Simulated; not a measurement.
# MgH2: varying the input, part 2 of 2

Aim: change settings of a sound input for MgH2 at random, sound and unsound, see how each run ends, and step back from each failure until it runs.

DFT PBE, scalar-relativistic, plane waves, PAW for the reference; the trials change it, as their inputs show. The steps go on from the part before.

These settings were drawn at random to show what each does; none of the numbers is a converged property of the crystal.

The input of step 2, to which the differences refer:

```yaml
crystal:
  lattice:
    - [0.0, 2.3810671667, 2.3810671667]
    - [2.3810671667, 0.0, 2.3810671667]
    - [2.3810671667, 2.3810671667, 0.0]
  atoms:
    - { symbol: Mg, position: [0.0, 0.0, 0.0] }
    - { symbol: H, position: [0.75, 0.75, 0.75] }
    - { symbol: H, position: [0.25, 0.25, 0.25] }
basis:
  ecutwfc: 420
kpoints:
  mp_grid: { grid: [8, 8, 8] }
hamiltonian:
  xc: pbe
scf:
  occupations: { method: gaussian, width: 0.1 }
output:
  forces: true
  stress: true
  eigenvalues: true
```

## Step 8: Trial 5

Changes to input.yaml since step 2:

```diff
@@ -10,3 +10,4 @@
 basis:
-  ecutwfc: 420
+  ecutwfc: "15 Ha"
+  xc_grid: 3
 kpoints:
@@ -14,5 +15,6 @@
 hamiltonian:
-  xc: pbe
+  xc: pbesol
 scf:
-  occupations: { method: gaussian, width: 0.1 }
+  occupations: { method: fermi_dirac, width: "300 K" }
+  max_iter: 40
 output:
```

Launch:

```bash
> dft run input.yaml --threads 1 --pin off --max-ram 1331MiB --backend cpu --events-out ev --progress --plain --runs-dir out
```

Standard output (excerpt; [...] marks lines left out):

```text
Warning: basis.ecutwfc = 408.17079368981996 eV is below the records' recommended 420 eV, and the density's cutoff is lower with it unless basis.ecutrho_ratio is high enough to keep the records' density cutoff: compare with a run at a higher cutoff
Warning: RAYON_NUM_THREADS=1 ignored (pool sized by the plan → 1); use --threads N
[...]
Pseudopotentials: kind: paw
Pseudopotential: Mg, paw, valence charge 10, recommended cutoff 420 eV (normal), Mg.paw
Pseudopotential: H, paw, valence charge 1, recommended cutoff 420 eV (normal), H.paw
Functional definition: PBEsol
[...]
Crystal: 3 atoms, lattice volume = 26.999 Å³
Basis set: ecut = 408.17079368981996 eV, 531 PW (Γ), exchange–correlation on 72×72×72 points (27 copies of the dense FFT grid, shifted against one another)
Bands: 10, of which v1, the nominal top of the filled ones, is band 6 counted from 1 (5 counted from 0)
Symmetry: 48 space group operations
Space group: Fm-3m (ITA 225), of the structure as read, at distance tolerance 3.0e-5 Å
k-points: 29 of 512
[...]
SCF iter   1: F=—  HF=-1943.623017 eV  |F-HF|=—  |Δ(HF+E_count)|=         —  Δρ=5.35e-3  dr2=5.09e-3  ethr=1.77e-3  ⟨swp⟩=6.0  Hψ=1904  notcnv=0
[...]
SCF iter   6: F=-1943.621217 eV  HF=-1943.621217 eV  |F-HF|=1.82e-8  |Δ(HF+E_count)|=   5.13e-7  Δρ=9.73e-6  dr2=7.33e-9  ethr=8.33e-10  ⟨swp⟩=5.0  Hψ=1376  notcnv=0
[...]
SCF converged after 6 iterations
Free energy (F): -1943.621217 eV
[...]
E sigma→0 (E₀):  -1943.621200 eV
Entropy (-TS):   -0.000034 eV (-0.011 meV/atom)
Fermi energy:    5.697986 eV
[...]
--- Forces (eV/Å), atoms counted from 1 ---
  atom   1  Mg    -0.00000000     0.00000000     0.00000000
  atom   2  H     -0.00000000     0.00000000     0.00000000
  atom   3  H     -0.00000000     0.00000000     0.00000000
[...]
--- Stress (GPa, compression-positive) ---
       -1.406214       0.000000       0.000000
       -0.000000      -1.406214      -0.000000
        0.000000       0.000000      -1.406214
  P = ⅓ Tr σ = -1.4062 GPa (-14.062 kbar)
--- Band table (eV; the first three rows and the last of 29) ---
  k-point 0: bands = ["-70.4197", "-37.3536", "-37.3536", "-37.3536", "-4.3506", "6.6920", "14.8742", "14.8742", "14.8742", "17.4075"]
[...]
```

Wall time 2.2 s (1 thread of an x86-64 CPU, shared host); peak memory 0.28 GiB.

The run converges in 6 SCF iterations on 29 irreducible k-points: pressure -1.41 GPa, no gap on the mesh. It warns that the cutoff lies under the recommended one.

## Step 9: Trial 6

Changes to input.yaml since step 2:

```diff
@@ -16,3 +16,3 @@
 scf:
-  occupations: { method: gaussian, width: 0.1 }
+  occupations: { method: fermi_dirac }
 output:
@@ -21 +21,2 @@
   eigenvalues: true
+  optics: { e_range: [0, 10], sigma: 0.2 }
```

Launch:

```bash
> dft run input.yaml --threads 1 --pin off --max-ram 1331MiB --backend cpu --events-out ev --progress --plain --runs-dir out
```

Standard output (excerpt; [...] marks lines left out):

```text
Warning: RAYON_NUM_THREADS=1 ignored (pool sized by the plan → 1); use --threads N
[...]
Pseudopotentials: kind: paw
Pseudopotential: Mg, paw, valence charge 10, recommended cutoff 420 eV (normal), Mg.paw
Pseudopotential: H, paw, valence charge 1, recommended cutoff 420 eV (normal), H.paw
Functional definition: PBE
[...]
Crystal: 3 atoms, lattice volume = 26.999 Å³
Basis set: ecut = 420 eV, 531 PW (Γ), exchange–correlation on 48×48×48 points (8 copies of the dense FFT grid, shifted against one another)
Bands: 10, of which v1, the nominal top of the filled ones, is band 6 counted from 1 (5 counted from 0)
Symmetry: 48 space group operations
Space group: Fm-3m (ITA 225), of the structure as read, at distance tolerance 3.0e-5 Å
k-points: 29 of 512
[...]
SCF iter   1: F=—  HF=-1955.767867 eV  |F-HF|=—  |Δ(HF+E_count)|=         —  Δρ=3.78e-3  dr2=3.38e-3  ethr=1.77e-3  ⟨swp⟩=5.1  Hψ=1852  notcnv=0
[...]
SCF iter   7: F=-1955.766692 eV  HF=-1955.766692 eV  |F-HF|=9.09e-13  |Δ(HF+E_count)|=  4.23e-11  Δρ=9.23e-8  dr2=2.04e-12  ethr=1.00e-12  ⟨swp⟩=5.6  Hψ=1019  notcnv=0
[...]
SCF converged after 7 iterations
Free energy (F): -1955.766692 eV
[...]
E sigma→0 (E₀):  -1955.762388 eV
Entropy (-TS):   -0.008608 eV (-2.869 meV/atom)
Fermi energy:    5.789250 eV
[...]
--- Forces (eV/Å), atoms counted from 1 ---
  atom   1  Mg    -0.00000000     0.00000000     0.00000000
  atom   2  H      0.00000000    -0.00000000    -0.00000000
  atom   3  H      0.00000000     0.00000000    -0.00000000
[...]
--- Stress (GPa, compression-positive) ---
       -0.204596      -0.000000      -0.000000
        0.000000      -0.204596       0.000000
       -0.000000       0.000000      -0.204596
  P = ⅓ Tr σ = -0.2046 GPa (-2.046 kbar)
--- Band table (eV; the first three rows and the last of 29) ---
  k-point 0: bands = ["-70.7824", "-37.5275", "-37.5275", "-37.5275", "-4.2532", "6.5901", "15.0128", "15.0128", "15.0128", "17.6146"]
[...]
```

Run time: 14 s. Hardware: 1 thread of an x86-64 CPU, shared host; peak memory 0.42 GiB.

The run converges in 7 SCF iterations on 29 irreducible k-points: energy 0.13 meV per atom below the reference, pressure -0.20 GPa, no gap on the mesh.

## Step 10: Results

What follows sums up all 2 parts.

| trial | keys drawn | first outcome | set back | last run, energy against the reference (per atom) | its CPU time |
| --- | --- | --- | --- | --- | --- |
| 1 | the wavefunction cutoff, the SCF limits, the k-points, the mixing, the task, the functional | converged | none | n/a | 5.8 s |
| 2 | the structure, the k-points, the task | converged | none | 8.59 meV | 2.5 s |
| 3 | the band count, the structure, the SCF limits, the k-points, the occupations, the task, the functional | refused | the occupations | n/a | 34 s |
| 4 | the occupations, the spin settings, the functional | converged | none | n/a | 4.2 s |
| 5 | the wavefunction cutoff, the SCF limits, the occupations, the functional, the grid and accuracy keys | converged | none | n/a | 1.6 s |
| 6 | the occupations, the task | converged | none | -0.13 meV | 13 s |

Of the 6 drawn inputs in this table 5 converged at once. Energies (at zero smearing) are compared only where functional, U, dispersion, potentials, charge, fields and number of atoms are the reference's. Their numbers show the effect of the settings and aren't properties of the material.
